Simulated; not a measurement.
# Na3BiH6: a trial structure relaxed, part 3 of 3

The task: take a trial cell of Na3BiH6 to zero force and stress.

DFT PBE, scalar-relativistic, plane waves, PAW. Earlier steps stand in the parts before.

### 5 Changed: structure, mp_grid.grid [4, 4, 4], xc revpbe, spin_polarized true

File input.yaml:

```yaml
crystal:
  lattice:
    - [0.0, 4.3520845938, 4.3520845938]
    - [4.3520845938, 0.0, 4.3520845938]
    - [4.3520845938, 4.3520845938, 0.0]
  atoms:
    - { symbol: Na, position: [0.75, 0.75, 0.75] }
    - { symbol: Na, position: [0.25, 0.25, 0.25] }
    - { symbol: Na, position: [0.5, 0.5, 0.5] }
    - { symbol: Bi, position: [0.0, 0.0, 0.0] }
    - { symbol: H, position: [0.7556898811, 0.2443101189, 0.2443101189] }
    - { symbol: H, position: [0.2443101189, 0.2443101189, 0.7556898811] }
    - { symbol: H, position: [0.2443101189, 0.7556898811, 0.7556898811] }
    - { symbol: H, position: [0.2443101189, 0.7556898811, 0.2443101189] }
    - { symbol: H, position: [0.7556898811, 0.2443101189, 0.7556898811] }
    - { symbol: H, position: [0.7556898811, 0.7556898811, 0.2443101189] }
basis:
  ecutwfc: 420
kpoints:
  mp_grid: { grid: [4, 4, 4] }
hamiltonian:
  xc: revpbe
scf:
  occupations: { method: gaussian, width: 0.02 }
output:
  forces: true
  eigenvalues: true
  stress: true
magnetization:
  spin_polarized: true
```

Command:

```sh
$ dft run input.yaml --threads 1 --pin off --max-ram 2048MiB --backend cpu --events-out ev --progress --plain --runs-dir out
```

The log of the run:

```text
Warning: RAYON_NUM_THREADS=1 ignored (pool sized by the plan → 1); use --threads N
Engine: dft, aarch64-unknown-linux-gnu
Pseudopotentials: kind: paw
Pseudopotential: Na, paw, valence charge 9, recommended cutoff 420 eV (normal), Na.paw
Pseudopotential: Bi, paw, valence charge 15, recommended cutoff 420 eV (normal), Bi.paw
Pseudopotential: H, paw, valence charge 1, recommended cutoff 420 eV (normal), H.paw
Functional definition: revPBE
  parameter kappa = 1.245
  parameter beta = 0.06672455060314922
  exchange = pbe_x(kappa = kappa, mu = beta*pi^2/3)
  correlation = pbe_c(beta = beta)
Crystal: 10 atoms, lattice volume = 164.863 Å³
Basis set: ecut = 420 eV, 3215 PW (Γ), exchange–correlation on 90×90×90 points (8 copies of the dense FFT grid, shifted against one another)
Bands: 34, of which v1, the nominal top of the filled ones, is band 24 counted from 1 (23 counted from 0)
Symmetry: 48 space group operations
Space group: Fm-3m (ITA 225), of the structure as read, at distance tolerance 5.5e-5 Å
k-points: 8 of 64
Non-local potential: Na, projectors of the file, l = 0: 3, l = 1: 2, l = 2: 1
Non-local potential: Bi, projectors of the file, l = 0: 2, l = 1: 2, l = 2: 2, l = 3: 2
Non-local potential: H, projectors of the file, l = 0: 2, l = 1: 1
PAW form: soft (Blöchl's): semilocal exchange-correlation on the pseudo side does not see the compensation charge
PAW frozen core: Na, regenerated for the run's functional, and the local potential with it (the file was generated under x = pbe(κ = 0.804, μ = 0.2195149727645171), c = pbe(β = 0.06672455060314922))
PAW frozen core: Bi, regenerated for the run's functional, and the local potential with it (the file was generated under x = pbe(κ = 0.804, μ = 0.2195149727645171), c = pbe(β = 0.06672455060314922))
PAW one-centre angular grid: Na, 110 points (default); XC on 64 Gauss nodes
PAW one-centre angular grid: Bi, 590 points (default); XC on 64 Gauss nodes
PAW one-centre angular grid: H, 110 points (default); XC on 64 Gauss nodes
Initial density: superposition of atomic densities (chi_scale 0.1, normalization cell, long waves kept (reshape's long-wave potential 0.00 eV rms))
Initial wavefunctions: pseudopotential atomic-orbital guess
Functional: x = revpbe(κ = 1.245, μ = 0.2195149727645171), c = pbe(β = 0.06672455060314922)
SCF iter   1: F=—  HF=-16969.900795 eV  |F-HF|=—  |Δ(HF+E_count)|=         —  Δρ=3.01e-2 (↑3.01e-2 ↓3.01e-2)  dr2=9.28e0  dr2_m=0.00e0  M=0.000 μB ∫|m|=0.000 μB  β_m=0.30  ethr=3.10e-3  ⟨swp⟩=6.1  Hψ=1134  notcnv=0
preconditioner: auto → Resta (q_TF=auto, 2.221 Å⁻¹)  ε∞=2.5  [insulator: Δε(μ)=1.676 eV  Ē_g=8.717 eV  σ=0.020 eV  W_gap=1.00  n_scr=26 (ndim 8)  ℏωp=10.8 eV  f_vac=0.000  D(μ)=0.00/eV (n_scr^D=0)  ε∞_Penn≈2.5]
spin=Collinear: Resta preconditioning applied to the charge; magnetization (m = ρ↑ − ρ↓) channel mixes plain (no charge-response kernel on spin).
SCF iter   2: F=—  HF=-16967.831201 eV  |F-HF|=—  |Δ(HF+E_count)|=    2.07e0  Δρ=1.82e-2 (↑1.82e-2 ↓1.82e-2)  dr2=3.47e0  dr2_m=0.00e0  M=0.000 μB ∫|m|=0.000 μB  β_m=0.53  ethr=3.10e-3  ⟨swp⟩=3.2  Hψ=500  notcnv=0  defer=23
SCF iter   3: F=—  HF=-16965.540436 eV  |F-HF|=—  |Δ(HF+E_count)|=    2.29e0  Δρ=6.87e-3 (↑3.85e-3 ↓6.87e-3)  dr2=4.97e-2  dr2_m=2.52e-2  M=1.031 μB ∫|m|=1.031 μB  ethr=3.10e-3  ⟨swp⟩=3.2  Hψ=476  notcnv=0  defer=23
Mixer restart at iter 3: flushing history
SCF iter   4: F=—  HF=-16966.696785 eV  |F-HF|=—  |Δ(HF+E_count)|=         —  Δρ=5.13e-3 (↑5.13e-3 ↓4.72e-3)  dr2=5.31e-2  dr2_m=2.56e-2  M=0.000 μB ∫|m|=0.075 μB  β_m=0.53  ethr=1.04e-4  ⟨swp⟩=3.9  Hψ=1200  notcnv=0  defer=46
Mixer restart at iter 4: flushing history
SCF iter   5: F=—  HF=-16966.771009 eV  |F-HF|=—  |Δ(HF+E_count)|=         —  Δρ=1.50e-3 (↑1.50e-3 ↓1.50e-3)  dr2=1.68e-2  dr2_m=0.00e0  M=0.000 μB ∫|m|=0.000 μB  β_m=0.53  ethr=1.04e-4  ⟨swp⟩=5.6  Hψ=772  notcnv=0  defer=21
SCF iter   6: F=—  HF=-16966.777854 eV  |F-HF|=—  |Δ(HF+E_count)|=   6.85e-3  Δρ=9.00e-4 (↑9.00e-4 ↓9.00e-4)  dr2=6.60e-3  dr2_m=0.00e0  M=0.000 μB ∫|m|=0.000 μB  β_m=0.76  ethr=3.50e-5  ⟨swp⟩=2.0  Hψ=392  notcnv=0  defer=25
SCF iter   7: F=—  HF=-16966.783526 eV  |F-HF|=—  |Δ(HF+E_count)|=   5.67e-3  Δρ=1.06e-4 (↑1.06e-4 ↓1.06e-4)  dr2=1.49e-4  dr2_m=0.00e0  M=0.000 μB ∫|m|=0.000 μB  β_m=0.82  ethr=1.38e-5  ⟨swp⟩=2.0  Hψ=358  notcnv=0  defer=25
SCF iter   8: F=—  HF=-16966.783601 eV  |F-HF|=—  |Δ(HF+E_count)|=   7.49e-5  Δρ=3.94e-5 (↑3.94e-5 ↓3.94e-5)  dr2=1.54e-5  dr2_m=0.00e0  M=0.000 μB ∫|m|=0.000 μB  β_m=0.91  ethr=3.11e-7  ⟨swp⟩=2.0  Hψ=353  notcnv=0  defer=25
SCF iter   9: F=—  HF=-16966.783635 eV  |F-HF|=—  |Δ(HF+E_count)|=   3.39e-5  Δρ=8.76e-6 (↑8.76e-6 ↓8.76e-6)  dr2=4.69e-7  dr2_m=0.00e0  M=0.000 μB ∫|m|=0.000 μB  β_m=0.95  ethr=3.20e-8  ⟨swp⟩=2.6  Hψ=374  notcnv=0  defer=25
SCF iter  10: F=-16966.783636 eV  HF=-16966.783635 eV  |F-HF|=2.37e-8  |Δ(HF+E_count)|=   6.64e-7  Δρ=2.47e-6 (↑2.47e-6 ↓2.47e-6)  dr2=2.74e-8  dr2_m=0.00e0  M=0.000 μB ∫|m|=0.000 μB  ethr=2.08e-10  ⟨swp⟩=10.6  Hψ=1256  notcnv=0
SCF 1 converged in 10 iterations: F = -16966.783636 eV  dr2 = 2.74e-8
SCF converged after 10 iterations
Magnetization: 0.0000 μB (24.0000 up, 24.0000 down)
Absolute magnetization: 0.0000 μB (∫|ρ↑−ρ↓|)
Spin contamination: 0.0000 ħ² per cell (⟨S²⟩ above its minimum at these occupations)
Per-site moments (μB) at R_I (Å): [(0.0, 1.269587146357297), (0.0, 1.2695871463572972), (0.0, 0.9180467936688377), (0.0, 0.8771881012736621), (0.0, 0.8771881012736623), (0.0, 0.8771881012736623), (0.0, 0.8771881012736621), (0.0, 0.8771881012736623), (0.0, 0.8771881012736621), (0.0, 0.8771881012736621)]
Free energy (F): -16966.783636 eV
Harris-Foulkes:  -16966.783635 eV  (|F-HF|=2.37e-8)
Internal energy: -16966.783636 eV  (E = F + TS)
E sigma→0 (E₀):  -16966.783636 eV
Fermi energy:    3.853496 eV
--- Per-component energies (eV) ---
  E_band       = -897.448853
  E_kinetic    = 742.181756
  E_local      = -6076.435652  (includes V_loc(G=0)·N_el)
  E_nonlocal   = 914.423708
  E_hartree    = 2146.243488
  E_xc         = -323.581941
  E_vxc        = -364.040204  (∫ρ·V_xc dr)
  E_paw        = -11470.286011  (= ΣΔE_a)
  E_vpaw       = -406.065493  (= ΣTr[D̂ρ^β])
  E_aug_tail   = -0.007299  (compensation charges beyond the density's cutoff)
  E_ewald      = -2899.308631
  E_core_change = -0.013053  (= ΣΔE_core)
  E_smearing   = -0.000000  (= −TS)
  E_closure    = -0.000000  (closes the sum)
  Σ components = -16966.783636   (vs F -16966.783636, Δ=0.00e0)
--- Forces (eV/Å), atoms counted from 1 ---
  atom   1  Na    -0.00000000    -0.00000000     0.00000000
  atom   2  Na    -0.00000000    -0.00000000    -0.00000000
  atom   3  Na     0.00000000    -0.00000000    -0.00000000
  atom   4  Bi    -0.00000000     0.00000000     0.00000000
  atom   5  H      0.00784002     0.00000000     0.00000000
  atom   6  H     -0.00000000    -0.00000000     0.00784002
  atom   7  H     -0.00784002    -0.00000000    -0.00000000
  atom   8  H     -0.00000000     0.00784002     0.00000000
  atom   9  H      0.00000000    -0.00784002     0.00000000
  atom  10  H     -0.00000000    -0.00000000    -0.00784002
  max |Σ_I F_I| component: 5.20e-18 eV/Å
--- Stress (GPa, compression-positive) ---
        0.903254      -0.000000      -0.000000
        0.000000       0.903254       0.000000
        0.000000       0.000000       0.903254
  P = ⅓ Tr σ = 0.9033 GPa (9.033 kbar)
--- Band table (eV; the first three rows and the last of 16) ---
  k-point 0 ↑: bands = ["-50.3106", "-50.3104", "-48.3312", "-22.0952", "-22.0952", "-22.0952", "-22.0927", "-22.0927", "-22.0927", "-20.1331", "-20.1331", "-20.1331", "-19.7262", "-19.7262", "-19.7262", "-19.7237", "-19.7237", "-8.2370", "-1.0900", "-1.0900", "-1.0900", "0.3444", "1.5301", "1.5301", "5.6475", "5.6475", "5.6475", "5.8522", "5.8522", "5.8522", "7.5581", "8.1872", "11.8660", "12.2202"]
  k-point 1 ↑: bands = ["-50.3106", "-50.3105", "-48.3312", "-22.0948", "-22.0948", "-22.0948", "-22.0931", "-22.0931", "-22.0931", "-20.1332", "-20.1332", "-20.1331", "-19.7263", "-19.7262", "-19.7262", "-19.7236", "-19.7236", "-8.1983", "-1.7231", "-1.0602", "-1.0602", "1.2297", "1.2694", "1.2694", "5.1000", "5.5787", "6.2688", "6.2688", "6.3887", "6.3887", "8.0836", "9.0400", "10.1080", "10.1080"]
  k-point 2 ↑: bands = ["-50.3105", "-50.3105", "-48.3312", "-22.0940", "-22.0940", "-22.0940", "-22.0939", "-22.0939", "-22.0939", "-20.1333", "-20.1333", "-20.1332", "-19.7263", "-19.7262", "-19.7262", "-19.7234", "-19.7234", "-8.1582", "-2.1141", "-1.0259", "-1.0259", "1.0399", "1.0399", "1.8770", "4.7808", "6.2927", "6.3563", "7.1440", "7.1440", "7.4212", "7.4212", "8.2070", "8.2070", "11.2543"]
  k-point 7 ↓: bands = ["-50.3105", "-50.3105", "-48.3312", "-22.0957", "-22.0956", "-22.0940", "-22.0940", "-22.0923", "-22.0923", "-20.1332", "-20.1331", "-20.1331", "-19.7263", "-19.7263", "-19.7261", "-19.7238", "-19.7235", "-8.1359", "-1.5457", "-1.5217", "-1.5217", "0.5599", "1.2058", "2.9813", "5.3490", "5.3490", "6.4607", "6.6451", "6.6451", "8.2681", "8.2681", "9.1315", "9.4529", "9.5002"]
```

Run time: 4.2 s. Hardware: 1 thread of Arm Neoverse V1, shared host; peak memory 0.43 GiB.

| run | ending | energy change | pressure (GPa) | gap (eV) | force (eV/Å) | cycles | time |
| --- | --- | --- | --- | --- | --- | --- | --- |
| step 4 | converged | - | 0.0 | 1.23 | 0.00 | - | 24 s |
| variant | converged | not comparable | 0.9 | 1.40 | 0.01 | 10 | 4.2 s |

A change of functional puts the total energy on another scale; the pressure goes from 0.0 to 0.9 GPa and the gap on the mesh goes from 1.23 to 1.40 eV. The k-point mesh and spin polarisation changed too.

### 6 Summary of results

The summary covers parts 1 to 3. Changes of volume or cell count from the first structure of part 1.

| quantity | value |
| --- | --- |
| symmetry at the end (tolerance 0.02 Å) | space group Fm-3m (No. 225) |
| conventional cell | a = 8.704 Å, b = 8.704 Å, c = 8.704 Å, α = 90.00°, β = 90.00°, γ = 90.00° |
| volume | 16.49 Å³/atom |
| energy over the elements (uncorrected; H, N, O, F and Cl as molecules) | +0.17 eV/atom |
| gap on the mesh | 1.23 eV |

The space group Fm-3m (No. 225) is kept, and the volume per atom grows by 14.1 % from the first guess. With a positive formation energy it can't be a ground state. No finished test with a distortion of lower symmetry is shown, so the end may be a saddle point. These runs have no spin-orbit coupling; with Bi it would split and shift bands.
